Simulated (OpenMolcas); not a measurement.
# Ir³⁺ among point charges: CASSCF and CASPT2 levels and susceptibility, part 2 of 2

Aim: the splitting of the states of Ir³⁺ in the field of 6 point charges, its lowest levels with spin-orbit coupling and its magnetic susceptibility.

OpenMolcas 26.06; ANO-RCC-VTZP, DKH2, active space 6 electrons in 5 orbitals (5d), orbitals: per spin and parity. Surroundings: 6 point charges of -1 e arranged as a trigonal antiprism (D3d), 2.08 Å from the ion, with a polar angle of 55.8° against the regular 54.74°. Earlier steps stand in the parts before.

## (7) CASPT2: IPEA 0.25, imaginary shift 0.1 (closed shells correlated: 5s 5p)

Input file a.inp:

```
>>> COPY JOB001 $Project.JobIph
&CASPT2
Multistate=5 1 2 3 4 5
NoMult
Frozen=14 16
IPEA=0.25
Imaginary=0.1
MaxIter=60
WThr=0.0 0.3 0.05
PrWF=0.5
NoMix
>>> COPY JOB002 $Project.JobIph
&CASPT2
Multistate=45 1 2 3 4 5 6 7 8 9 10 11 12 13 14 15 16 17 18 19 20 21 22
23 24 25 26 27 28 29 30 31 32 33 34 35 36 37 38 39 40 41 42 43 44 45
NoMult
Frozen=14 16
IPEA=0.25
Imaginary=0.1
MaxIter=60
WThr=0.0 0.3 0.05
PrWF=0.5
NoMix
>>> COPY JOB003 $Project.JobIph
&CASPT2
Multistate=50 1 2 3 4 5 6 7 8 9 10 11 12 13 14 15 16 17 18 19 20 21 22
23 24 25 26 27 28 29 30 31 32 33 34 35 36 37 38 39 40 41 42 43 44 45 46
47 48 49 50
NoMult
Frozen=14 16
IPEA=0.25
Imaginary=0.1
MaxIter=60
WThr=0.0 0.3 0.05
PrWF=0.5
NoMix
```

Run with:

```console
OMP_NUM_THREADS=1 MOLCAS_MEM=1689 MOLCAS_PROJECT=a pymolcas a.inp > a.log
```

The log of the run:

```text
Orbital specifications:
      -----------------------

      Symmetry species                           1   2
                                                ag  au
      Frozen orbitals                           14  16
      Inactive orbitals                          1   3
      Active orbitals                            5   0
      Secondary orbitals                        22  23
      Deleted orbitals                           0   0
      Number of basis functions                 42  42
Type of calculation                        SS-CASPT2
      Fock operator                              state-specific
      IPEA shift                                 0.25
      Real shift                                 0.00
      Imaginary shift                            0.10
      The input orbitals will be transformed to quasi-canonical
Reference energy:      -17813.3731178584
      E2 (Non-variational):      -0.3380522649
      Shift correction:          -0.0001349802
      E2 (Variational):          -0.3381872452
      Total energy:          -17813.7113051035
      Residual norm:              0.0000001234
      Reference weight:           0.94468
      Contributions to the CASPT2 correlation energy
      Active & Virtual Only:         -0.0966484069
      One Inactive Excited:          -0.1618324335
      Two Inactive Excited:          -0.0795714245
Reference energy:      -17813.3712543639
      E2 (Non-variational):      -0.3389804606
      Shift correction:          -0.0001456961
      E2 (Variational):          -0.3391261567
      Total energy:          -17813.7103805206
      Residual norm:              0.0000002148
      Reference weight:           0.94397
      Contributions to the CASPT2 correlation energy
      Active & Virtual Only:         -0.0970923043
      One Inactive Excited:          -0.1622204134
      Two Inactive Excited:          -0.0796677429
::    CASPT2 Root  1     Total energy: -17813.71130510
::    CASPT2 Root  2     Total energy: -17813.71038052
::    CASPT2 Root  3     Total energy: -17813.71030573
::    CASPT2 Root  4     Total energy: -17813.68692762
::    CASPT2 Root  5     Total energy: -17813.68672257
Orbital specifications:
      -----------------------

      Symmetry species                           1   2
                                                ag  au
      Frozen orbitals                           14  16
      Inactive orbitals                          1   3
      Active orbitals                            5   0
      Secondary orbitals                        22  23
      Deleted orbitals                           0   0
      Number of basis functions                 42  42
Type of calculation                        SS-CASPT2
      Fock operator                              state-specific
      IPEA shift                                 0.25
      Real shift                                 0.00
      Imaginary shift                            0.10
      The input orbitals will be transformed to quasi-canonical
Reference energy:      -17813.3039182211
      E2 (Non-variational):      -0.3449873535
      Shift correction:          -0.0001382271
      E2 (Variational):          -0.3451255807
      Total energy:          -17813.6490438018
      Residual norm:              0.0000008930
      Reference weight:           0.94316
      Contributions to the CASPT2 correlation energy
      Active & Virtual Only:         -0.1023968481
      One Inactive Excited:          -0.1621641137
      Two Inactive Excited:          -0.0804263917
Reference energy:      -17813.3038113935
      E2 (Non-variational):      -0.3443864279
      Shift correction:          -0.0001359208
      E2 (Variational):          -0.3445223487
      Total energy:          -17813.6483337422
      Residual norm:              0.0000008607
      Reference weight:           0.94344
      Contributions to the CASPT2 correlation energy
      Active & Virtual Only:         -0.1019976169
      One Inactive Excited:          -0.1621343726
      Two Inactive Excited:          -0.0802544384
::    CASPT2 Root  1     Total energy: -17813.64904380
::    CASPT2 Root  2     Total energy: -17813.64833374
::    CASPT2 Root  3     Total energy: -17813.64825812
::    CASPT2 Root  4     Total energy: -17813.64008614
::    CASPT2 Root  5     Total energy: -17813.64018821
::    CASPT2 Root  6     Total energy: -17813.63924737
::    CASPT2 Root  7     Total energy: -17813.63333135
::    CASPT2 Root  8     Total energy: -17813.63292153
::    CASPT2 Root  9     Total energy: -17813.63164742
::    CASPT2 Root 10     Total energy: -17813.62850993
::    CASPT2 Root 11     Total energy: -17813.62588492
::    CASPT2 Root 12     Total energy: -17813.62594191
::    CASPT2 Root 13     Total energy: -17813.62643051
::    CASPT2 Root 14     Total energy: -17813.62628820
::    CASPT2 Root 15     Total energy: -17813.62417297
::    CASPT2 Root 16     Total energy: -17813.62422310
::    CASPT2 Root 17     Total energy: -17813.62314466
::    CASPT2 Root 18     Total energy: -17813.61358535
::    CASPT2 Root 19     Total energy: -17813.61332295
::    CASPT2 Root 20     Total energy: -17813.60950975
::    CASPT2 Root 21     Total energy: -17813.61401992
::    CASPT2 Root 22     Total energy: -17813.61061196
::    CASPT2 Root 23     Total energy: -17813.60816042
::    CASPT2 Root 24     Total energy: -17813.60814524
::    CASPT2 Root 25     Total energy: -17813.60715635
::    CASPT2 Root 26     Total energy: -17813.60711242
::    CASPT2 Root 27     Total energy: -17813.59981596
::    CASPT2 Root 28     Total energy: -17813.58999667
::    CASPT2 Root 29     Total energy: -17813.58997638
::    CASPT2 Root 30     Total energy: -17813.58958838
Orbital specifications:
      -----------------------

      Symmetry species                           1   2
                                                ag  au
      Frozen orbitals                           14  16
      Inactive orbitals                          1   3
      Active orbitals                            5   0
      Secondary orbitals                        22  23
      Deleted orbitals                           0   0
      Number of basis functions                 42  42
Type of calculation                        SS-CASPT2
      Fock operator                              state-specific
      IPEA shift                                 0.25
      Real shift                                 0.00
      Imaginary shift                            0.10
      The input orbitals will be transformed to quasi-canonical
Reference energy:      -17813.2826514545
      E2 (Non-variational):      -0.3446827671
      Shift correction:          -0.0001349566
      E2 (Variational):          -0.3448177237
      Total energy:          -17813.6274691781
      Residual norm:              0.0000003781
      Reference weight:           0.94362
      Contributions to the CASPT2 correlation energy
      Active & Virtual Only:         -0.1046350771
      One Inactive Excited:          -0.1596382496
      Two Inactive Excited:          -0.0804094404
Reference energy:      -17813.2669745395
      E2 (Non-variational):      -0.3493218840
      Shift correction:          -0.0001476715
      E2 (Variational):          -0.3494695554
      Total energy:          -17813.6164440949
      Residual norm:              0.0000007098
      Reference weight:           0.94162
      Contributions to the CASPT2 correlation energy
      Active & Virtual Only:         -0.1047090214
      One Inactive Excited:          -0.1661432450
      Two Inactive Excited:          -0.0784696176
::    CASPT2 Root  1     Total energy: -17813.62746918
::    CASPT2 Root  2     Total energy: -17813.61644409
::    CASPT2 Root  3     Total energy: -17813.61517586
::    CASPT2 Root  4     Total energy: -17813.61492759
::    CASPT2 Root  5     Total energy: -17813.60071819
::    CASPT2 Root  6     Total energy: -17813.60062050
::    CASPT2 Root  7     Total energy: -17813.60059011
::    CASPT2 Root  8     Total energy: -17813.59498986
::    CASPT2 Root  9     Total energy: -17813.59517510
::    CASPT2 Root 10     Total energy: -17813.59390061
::    CASPT2 Root 11     Total energy: -17813.58714978
::    CASPT2 Root 12     Total energy: -17813.58691703
::    CASPT2 Root 13     Total energy: -17813.58727075
::    CASPT2 Root 14     Total energy: -17813.58421458
::    CASPT2 Root 15     Total energy: -17813.58396178
::    CASPT2 Root 16     Total energy: -17813.58648056
::    CASPT2 Root 17     Total energy: -17813.58649539
::    CASPT2 Root 18     Total energy: -17813.57195446
::    CASPT2 Root 19     Total energy: -17813.57223722
::    CASPT2 Root 20     Total energy: -17813.57307611
::    CASPT2 Root 21     Total energy: -17813.57368707
::    CASPT2 Root 22     Total energy: -17813.57328911
::    CASPT2 Root 23     Total energy: -17813.57078720
::    CASPT2 Root 24     Total energy: -17813.57030206
::    CASPT2 Root 25     Total energy: -17813.56794835
::    CASPT2 Root 26     Total energy: -17813.56368147
::    CASPT2 Root 27     Total energy: -17813.55113706
::    CASPT2 Root 28     Total energy: -17813.55135553
::    CASPT2 Root 29     Total energy: -17813.55252398
::    CASPT2 Root 30     Total energy: -17813.54339039
```

Time for this run: 29 s (1 thread of AMD EPYC 7R43 (Zen 3), shared host).

SS-CASPT2: lowest energy less the reference's lowest, -0.3382 hartree; reference weights 0.924 to 0.945.

Spin-free states, with their symmetry labels:

```csv
state,degeneracy,E (cm-1),free-ion L (%)
5A1,1,0,D (100)
5E,2,211,D (100)
5E,2,5373,D (100)
3A2,1,13665,H (60)
3E,2,13829,H (61)
3E,2,15620,H (72)
3A1,1,15815,H (71)
3E,2,17158,H (66)
3A2,1,17483,H (67)
3A1,1,18171,G (73)
1A1,1,18400,G (48)
3E,2,18643,G (64)
3E,2,18741,H (64)
3E,2,19118,P (57)
3A2,1,19349,P (54)
1A2,1,20820,I (68)
1E,2,21125,I (65)
3A1,1,21352,F (73)
3E,2,21476,F (72)
3A2,1,22100,F (95)
3A2,1,22341,H (45)
3E,2,22639,H (42)
3E,2,22863,G (71)
1A1,1,24271,I (95)
```

With spin-orbit coupling:

```tsv
E (cm-1)	Degeneracy	Label	2S+1	g
0	1	A1	5	
87	2	E	5	0.00 0.00 3.26
380	2	E	5	0.00 0.00 1.31
710	2	E	5	0.00 0.00 6.33
750	1	A2	5	
830	1	A1	5	
4900	2	E	5	0.00 0.00 3.39
5010	1	A1	5	
5510	1	A2	5	
5570	2	E	5	0.00 0.00 2.99
8210	2	E	5	0.00 0.00 1.01
9090	2	E	5	0.00 0.00 0.35
9190	1	A1	5	
10030	1	A2	5	
10770	2	E	5	0.00 0.00 2.42
11010	1	A2	5	
11110	1	A1	5	
13090	1	A1	3	
14750	2	E	3	0.00 0.00 0.63
14870	1	A2	3	
14940	2	E	3	0.00 0.00 0.07
17420	1	A1	3	
17590	2	E	3	0.00 0.00 0.30
18280	2	E	3	0.00 0.00 2.89
```

Powder χT (cm³ K/mol): 0.15 at 2 K, 0.38 at 5 K, 0.76 at 10 K, 1.51 at 20 K, 3.11 at 50 K, 3.92 at 100 K, 4.22 at 150 K, 4.40 at 200 K, 4.52 at 250 K, 4.61 at 300 K.

## (8) The methods side by side

A. CASSCF
B. SS-CASPT2, IPEA 0.25, imaginary shift 0.1 (closed shells correlated: 5s 5p)

```
method  ground state  first state of that spin (cm-1)  first gap with spin-orbit (cm-1)  χT at 300 K
     A           5A1                           5E 409                             111.7         4.65
     B           5A1                         5E 211.1                              86.8         4.61
```

## (9) Outcome

This closing draws on all 2 parts.

| quantity | value |
| --- | --- |
| method | SS-CASPT2, IPEA 0.25, imaginary shift 0.1 (closed shells correlated: 5s 5p) |
| spin-free ground state | 5A1, 1-fold in its orbital part |
| first state of the same spin within the active space | 5E at 211 cm⁻¹ |
| lowest level | 1-fold A1 |
| next level | 86.8 cm⁻¹ |
| χT at 300 K | 4.61 cm³ K/mol |
| effective moment at 300 K | 6.07 μB |

Cost by method:

```csv
method,time of its own steps,time with the reference
A. CASSCF,47 s,47 s
"B. SS-CASPT2, IPEA 0.25, imaginary shift 0.1, +5s 5p",29 s,76 s
```

Times are of one thread on a shared host.

In words: The spin-free ground state (5A1) comes to 100 % from free-ion D terms and keeps the highest spin of the shell. χT at 300 K is 4.61, against 3.01 cm³ K/mol for the spin alone, so orbital moment adds to it. An active space of the d shell alone favours high spin; real ions in strong fields can be low spin. CASPT2 does not keep the components of a term degenerate, and the means are used. The field of point charges can differ much from that of real complexes. With metal d orbitals alone active, the gaps between spin states are rough; where two lie within a few thousand cm-1, their order is open. Point charges carry no covalency, so the field is a model and not that of real ligands.
